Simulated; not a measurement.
# Ti2C: the cost of one run

Computed with an electronic-structure code (DFT PBE, scalar-relativistic, plane waves, PAW, unless a step's input says otherwise).

1 further run of the same task is left out (it didn't finish).

## (1) The structure to begin with

It takes space group Fd-3m (No. 227, cubic). Conventional cell: a = 8.636 Å, b = 8.636 Å, c = 8.636 Å, α = 90.00°, β = 90.00°, γ = 90.00°. Ti (site symmetry 3m) has 3 C at 2.11 Å as nearest neighbours. C (site symmetry -3m) is surrounded by 6 Ti at 2.11 Å.

Coordinates:

```
CELL_PARAMETERS angstrom
0.00000 4.31775 4.31775
4.31775 0.00000 4.31775
4.31775 4.31775 0.00000
ATOMIC_POSITIONS crystal
Ti 0.35631 0.88123 0.88123
Ti 0.88123 0.88123 0.88123
Ti 0.88123 0.88123 0.35631
Ti 0.36877 0.89369 0.36877
Ti 0.36877 0.36877 0.36877
Ti 0.89369 0.36877 0.36877
Ti 0.36877 0.36877 0.89369
Ti 0.88123 0.35631 0.88123
C 0.12500 0.12500 0.12500
C 0.62500 0.12500 0.12500
C 0.12500 0.12500 0.62500
C 0.12500 0.62500 0.12500
```

At a tolerance of 0.05 Å it has space group Fd-3m (No. 227); it has 13.42 Å³/atom, an uncorrected energy of -0.66 eV/atom over the elements.

## (2) Bands, states and charges

input.yaml

```yaml
crystal:
  lattice:
    - [0.0, 4.317750655, 4.317750655]
    - [4.317750655, 0.0, 4.317750655]
    - [4.317750655, 4.317750655, 0.0]
  atoms:
    - { symbol: Ti, position: [0.3563061793, 0.8812312736, 0.8812312736] }
    - { symbol: Ti, position: [0.8812312736, 0.8812312736, 0.8812312736] }
    - { symbol: Ti, position: [0.8812312736, 0.8812312736, 0.3563061793] }
    - { symbol: Ti, position: [0.3687687264, 0.8936938207, 0.3687687264] }
    - { symbol: Ti, position: [0.3687687264, 0.3687687264, 0.3687687264] }
    - { symbol: Ti, position: [0.8936938207, 0.3687687264, 0.3687687264] }
    - { symbol: Ti, position: [0.3687687264, 0.3687687264, 0.8936938207] }
    - { symbol: Ti, position: [0.8812312736, 0.3563061793, 0.8812312736] }
    - { symbol: C, position: [0.125, 0.125, 0.125] }
    - { symbol: C, position: [0.625, 0.125, 0.125] }
    - { symbol: C, position: [0.125, 0.125, 0.625] }
    - { symbol: C, position: [0.125, 0.625, 0.125] }
basis:
  ecutwfc: 420
kpoints:
  mp_grid: { grid: [8, 8, 8] }
  band_path:
    path:
      - [[0.0, 0.0, 0.0], [0.5, 0.0, 0.5], [0.625, 0.25, 0.625]]
      - [[0.375, 0.375, 0.75], [0.0, 0.0, 0.0], [0.5, 0.5, 0.5], [0.5, 0.25, 0.75], [0.5, 0.0, 0.5]]
    npoints: 10
hamiltonian:
  xc: pbe
scf:
  occupations: { method: gaussian, width: 0.1 }
  n_extra_bands: 30
output:
  forces: true
  stress: true
  eigenvalues: true
  populations: true
  dos: { projected: true, de: 0.02, nscf_kmesh: { grid: [10, 10, 10] } }
  bader: false
  write_density: true
  write_potential: true
  elf: true
  volumetric_format: npy
```

Launch:

```bash
> dft run input.yaml --threads 1 --pin off --max-ram 2560MiB --backend cpu --events-out ev --progress --plain --runs-dir out
```

**Question.** How long does this run take on 1 thread of Intel Xeon Platinum 8259CL at 2.50GHz (Skylake/Cascade Lake), shared host, and how much memory does it need?

About 91 s, with a peak of 0.84 GiB.
